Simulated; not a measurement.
# C3H4F4: single points with varied inputs, part 2 of 2

Gaussian basis; the settings change from run to run. Earlier steps stand in the parts before.

## 7. PBEsol/x2c-TZVPPall

Set apart from the defaults: D3(BJ) dispersion.

The input, in.yaml:

```yaml
crystal:
  periodic: [false, false, false]
  atoms:
    - {symbol: F, position_ang: [-1.825156, -1.086301, 1.132958]}
    - {symbol: C, position_ang: [-0.560276, -0.636183, 0.950903]}
    - {symbol: F, position_ang: [0.263948, -1.718772, 0.974779]}
    - {symbol: C, position_ang: [-0.458652, 0.054411, -0.383343]}
    - {symbol: C, position_ang: [0.926183, 0.580377, -0.653628]}
    - {symbol: F, position_ang: [0.951253, 1.189930, -1.863374]}
    - {symbol: F, position_ang: [1.255835, 1.514632, 0.279328]}
    - {symbol: H, position_ang: [-0.298196, 0.001270, 1.799962]}
    - {symbol: H, position_ang: [-1.159637, 0.891573, -0.409537]}
    - {symbol: H, position_ang: [-0.732004, -0.657757, -1.165007]}
    - {symbol: H, position_ang: [1.702002, -0.190281, -0.642440]}
basis:
  gaussian: {orbitals: x2c-TZVPPall}
hamiltonian: {xc: {name: PBEsol}, dispersion: d3bj}
output: {forces: true}
```

Launch:

```
dft run in.yaml --threads 4 --pin off --events-out ev --progress --plain --max-ram 11315MiB
```

What it wrote, shortened:

```text
Functional definition: PBEsol
  name "PBEsol"
  cite "Perdew et al., Phys. Rev. Lett. 100, 136406 (2008) doi:10.1103/PhysRevLett.100.136406"
  cite "Perdew, Burke & Ernzerhof, Phys. Rev. Lett. 77, 3865 (1996) doi:10.1103/PhysRevLett.77.3865"
  parent pbesol
[...]
1400 factors; their error is unknown
[...]
mean field -14001.35354881 eV, -514.5402524604 hartree, gradient 3.1e-5 eV, S^2 0.000000; 0 other end points of the search recorded, 0 dependent functions left out
[...]
reference -14001.35357902 eV, -514.5402535705 hartree; 29, 29 occupied and 244, 244 virtual orbitals, 1400 factors
Total energy: -14001.41878208 eV, -514.5426497391 hartree
Relativity: scalar
Atom 0 at    -1.825156    -1.086301     1.132958 Å, force    -0.441710    -0.132322     0.064722 eV/Å
Atom 1 at    -0.560276    -0.636183     0.950903 Å, force     0.021192     0.157779    -0.280206 eV/Å
Atom 2 at     0.263948    -1.718772     0.974779 Å, force     0.298900    -0.343238    -0.002334 eV/Å
Atom 3 at    -0.458652     0.054411    -0.383343 Å, force     0.210205    -0.026956     0.174290 eV/Å
Atom 4 at     0.926183     0.580377    -0.653628 Å, force    -0.292728    -0.123000     0.055006 eV/Å
Atom 5 at     0.951253     1.189930    -1.863374 Å, force     0.006108     0.188281    -0.425866 eV/Å
Atom 6 at     1.255835     1.514632     0.279328 Å, force     0.101382     0.291900     0.334313 eV/Å
Atom 7 at    -0.298196     0.001270     1.799962 Å, force     0.107117     0.250201     0.302374 eV/Å
Atom 8 at    -1.159637     0.891573    -0.409537 Å, force    -0.196865     0.257481    -0.016127 eV/Å
Atom 9 at    -0.732004    -0.657757    -1.165007 Å, force    -0.088770    -0.220801    -0.220712 eV/Å
Atom 10 at     1.702002    -0.190281    -0.642440 Å, force     0.275168    -0.299323     0.014541 eV/Å
Dipole moment:    -0.039931     0.005113    -0.033200 e Å
```

Run time: 1.1 s. Hardware: 4 threads of AMD EPYC 9R45, shared host.

Largest force 0.466 eV/Å, dipole 0.25 D.

## 8. wB97/6-31G

This run has unrestricted orbitals.

Edit in.yaml of step 7 so:

```diff
@@ -15,4 +15,4 @@
 basis:
-  gaussian: {orbitals: x2c-TZVPPall}
-hamiltonian: {xc: {name: PBEsol}, dispersion: d3bj}
-output: {forces: true}
+  gaussian: {orbitals: 6-31G}
+magnetization: {spin_polarized: true, initial_magnetization: 0}
+hamiltonian: {xc: {name: wB97}}
```

Same command.

What it wrote, shortened:

```text
Functional definition: wB97
  name "wB97"
  cite "Chai & Head-Gordon, J. Chem. Phys. 128, 084106 (2008) doi:10.1063/1.2834918"
  cite "Becke, J. Chem. Phys. 107, 8554 (1997) doi:10.1063/1.475007"
[...]
  # The coefficients of nought are those of the uniform gas.
[...]
      + integral(e_c_pw_opposite_spin*poly(b97_u_opposite, 1, cos1, cos2, cos3, cos4))
809 factors; integrals over basis functions are off by at most 1.7e-4 eV
366 factors; integrals over basis functions are off by at most 9.9e-6 eV
[...]
mean field -14038.05657371 eV, -515.8890637475 hartree, gradient 1.8e-5 eV, S^2 0.000000; 0 other end points of the search recorded, 0 dependent functions left out
reference -14038.05656874 eV, -515.8890635649 hartree; 29, 29 occupied and 42, 42 virtual orbitals, 809 factors
Total energy: -14038.05656874 eV, -515.8890635649 hartree
```

Wall time 1 s (4 threads of AMD EPYC 9R45, shared host).

⟨S²⟩ 0.000.

## 9. wB97/aug-pcseg-2

Edit in.yaml of step 8 so:

```diff
@@ -15,4 +15,4 @@
 basis:
-  gaussian: {orbitals: 6-31G}
-magnetization: {spin_polarized: true, initial_magnetization: 0}
+  gaussian: {orbitals: aug-pcseg-2}
 hamiltonian: {xc: {name: wB97}}
+output: {forces: true}
```

Same command.

What it wrote, shortened:

```text
Functional definition: wB97
  name "wB97"
  cite "Chai & Head-Gordon, J. Chem. Phys. 128, 084106 (2008) doi:10.1063/1.2834918"
  cite "Becke, J. Chem. Phys. 107, 8554 (1997) doi:10.1063/1.475007"
[...]
  # The coefficients of nought are those of the uniform gas.
[...]
      + integral(e_c_pw_opposite_spin*poly(b97_u_opposite, 1, cos1, cos2, cos3, cos4))
1640 factors; their error is unknown
882 factors; integrals over basis functions are off by at most 3.5e-5 eV
[...]
mean field -14047.88992107 eV, -516.2504325975 hartree, gradient 6.9e-5 eV, S^2 0.000000; 0 other end points of the search recorded, 0 dependent functions left out
[...]
reference -14047.88990255 eV, -516.2504319170 hartree; 29, 29 occupied and 385, 385 virtual orbitals, 1640 factors
Total energy: -14047.88990255 eV, -516.2504319170 hartree
Atom 0 at    -1.825156    -1.086301     1.132958 Å, force    -0.387029    -0.143150     0.045173 eV/Å
Atom 1 at    -0.560276    -0.636183     0.950903 Å, force     0.143369     0.442037     0.100738 eV/Å
Atom 2 at     0.263948    -1.718772     0.974779 Å, force     0.259022    -0.334846    -0.003757 eV/Å
Atom 3 at    -0.458652     0.054411    -0.383343 Å, force    -0.203331     0.026096    -0.168567 eV/Å
Atom 4 at     0.926183     0.580377    -0.653628 Å, force     0.056425    -0.467734     0.064717 eV/Å
Atom 5 at     0.951253     1.189930    -1.863374 Å, force    -0.001778     0.193079    -0.367526 eV/Å
Atom 6 at     1.255835     1.514632     0.279328 Å, force     0.091804     0.289877     0.294722 eV/Å
Atom 7 at    -0.298196     0.001270     1.799962 Å, force     0.002023    -0.008485     0.006449 eV/Å
Atom 8 at    -1.159637     0.891573    -0.409537 Å, force     0.020426    -0.015446     0.005577 eV/Å
Atom 9 at    -0.732004    -0.657757    -1.165007 Å, force     0.011200     0.011429     0.020632 eV/Å
Atom 10 at     1.702002    -0.190281    -0.642440 Å, force     0.007870     0.007143     0.001841 eV/Å
Dipole moment:    -0.034178     0.004374    -0.028440 e Å
```

It took 7 s on 4 threads of AMD EPYC 9R45, shared host; peak memory 1.7 GiB.

Largest force 0.476 eV/Å, dipole 0.21 D.

## 10. revPBE0/def2-TZVPD

This run has multiplicity 3, atoms shaken by 0.08 Å, D3(BJ) dispersion.

The input, in.yaml:

```yaml
crystal:
  periodic: [false, false, false]
  atoms:
    - {symbol: F, position_ang: [-1.875171, -1.119111, 1.082945]}
    - {symbol: C, position_ang: [-0.540962, -0.586478, 1.017271]}
    - {symbol: F, position_ang: [0.238201, -1.739786, 0.910759]}
    - {symbol: C, position_ang: [-0.448320, 0.072885, -0.438209]}
    - {symbol: C, position_ang: [0.961292, 0.498524, -0.668981]}
    - {symbol: F, position_ang: [0.949944, 1.285768, -1.803666]}
    - {symbol: F, position_ang: [1.183852, 1.505594, 0.273962]}
    - {symbol: H, position_ang: [-0.280177, -0.103174, 1.789494]}
    - {symbol: H, position_ang: [-1.107438, 0.886007, -0.365526]}
    - {symbol: H, position_ang: [-0.866041, -0.474911, -1.215102]}
    - {symbol: H, position_ang: [1.815828, -0.239364, -0.711987]}
basis:
  gaussian: {orbitals: def2-TZVPD}
magnetization: {spin_polarized: true, initial_magnetization: 2}
hamiltonian: {xc: {name: revPBE0}, dispersion: d3bj}
output: {forces: true}
```

Launched as before.

What it wrote, shortened:

```text
Functional definition: revPBE0
  name "revPBE0"
  cite "Zhang & Yang, Phys. Rev. Lett. 80, 890 (1998) doi:10.1103/PhysRevLett.80.890"
  cite "Adamo & Barone, J. Chem. Phys. 110, 6158 (1999) doi:10.1063/1.478522"
  cite "Perdew, Burke & Ernzerhof, Phys. Rev. Lett. 77, 3865 (1996) doi:10.1103/PhysRevLett.77.3865"
[...]
1514 factors; their error is unknown
[...]
mean field -14033.38774439 eV, -515.7174874343 hartree, gradient 1.7e-5 eV, S^2 2.005973; 7 other end points of the search recorded, 0 dependent functions left out
[...]
reference -14033.38780607 eV, -515.7174897013 hartree; 30, 28 occupied and 277, 279 virtual orbitals, 1514 factors
Total energy: -14033.80587401 eV, -515.7328534147 hartree
Atom 0 at    -1.875171    -1.119111     1.082945 Å, force    -2.794151    -2.067215    -0.323496 eV/Å
Atom 1 at    -0.540962    -0.586478     1.017271 Å, force     1.709883    -2.348127    -5.469610 eV/Å
Atom 2 at     0.238201    -1.739786     0.910759 Å, force    -0.787168    -0.924290    -0.160740 eV/Å
Atom 3 at    -0.448320     0.072885    -0.438209 Å, force     0.277970     0.030604     1.040600 eV/Å
Atom 4 at     0.961292     0.498524    -0.668981 Å, force     1.765909     0.928104     0.841137 eV/Å
Atom 5 at     0.949944     1.285768    -1.803666 Å, force    -0.228240    -0.340847    -1.007758 eV/Å
Atom 6 at     1.183852     1.505594     0.273962 Å, force     0.506815    -0.461140     0.253440 eV/Å
Atom 7 at    -0.280177    -0.103174     1.789494 Å, force     2.127637     4.709916     5.455245 eV/Å
Atom 8 at    -1.107438     0.886007    -0.365526 Å, force    -0.801356     1.599452     0.496734 eV/Å
Atom 9 at    -0.866041    -0.474911    -1.215102 Å, force    -0.565931    -1.750348    -1.418703 eV/Å
Atom 10 at     1.815828    -0.239364    -0.711987 Å, force    -1.211369     0.623892     0.293152 eV/Å
Dipole moment:    -0.026980    -0.049921    -0.280559 e Å
```

It took 13 s on 4 threads of AMD EPYC 9R45, shared host; peak memory 1.7 GiB.

Largest force 7.515 eV/Å, dipole 1.37 D, ⟨S²⟩ 2.006.

## 11. All runs side by side

| level | charge | multiplicity | geometry | functions | energy (eV) | time |
| --- | --- | --- | --- | --- | --- | --- |
| wB97X/def2-mTZVPP | 0 | 3 | relaxed | 173 | -14036.252 | 11 s |
| B97/def2-TZVPP | 0 | 1 | relaxed | 273 | -14045.339 | 2 s |
| LC-wPBE/aug-pcseg-2 | 0 | 3 | relaxed | 414 | -14032.789 | 29 s |
| PBE-QIDH/def2-mTZVP | 0 | 1 | shaken, point charge | 145 | -14028.027 | 2.3 s |
| PBE0/pcseg-2 | 0 | 3 | relaxed, point charge | 266 | -14031.003 | 8.5 s |
| PBEsol/x2c-TZVPPall | 0 | 1 | relaxed | 273 | -14001.419 | 1.1 s |
| wB97/6-31G | 0 | 1 | relaxed | 71 | -14038.057 | 1 s |
| wB97/aug-pcseg-2 | 0 | 1 | relaxed | 414 | -14047.890 | 7 s |
| revPBE0/def2-TZVPD | 0 | 3 | shaken | 307 | -14033.806 | 13 s |

## 12. Outcome

The summary covers parts 1 to 2.

```
                                         quantity                      value
                                             runs                          9
                                         quickest            wB97/6-31G, 1 s
                                          slowest  LC-wPBE/aug-pcseg-2, 29 s
spread of total energies, same state and geometry                    46.5 eV
                  dipole, same state and geometry             0.21 to 0.25 D
```

LC-wPBE/aug-pcseg-2 took 29 times as long as wB97/6-31G. The jobs differ in tasks and options as well as level. The totals spread over 46 eV; they can't be compared across methods or bases. At the PBE0-D4/def2-TZVP geometry and in the same state, runs without warnings or point charges leave forces up to 0.48 eV/Å (wB97/aug-pcseg-2).
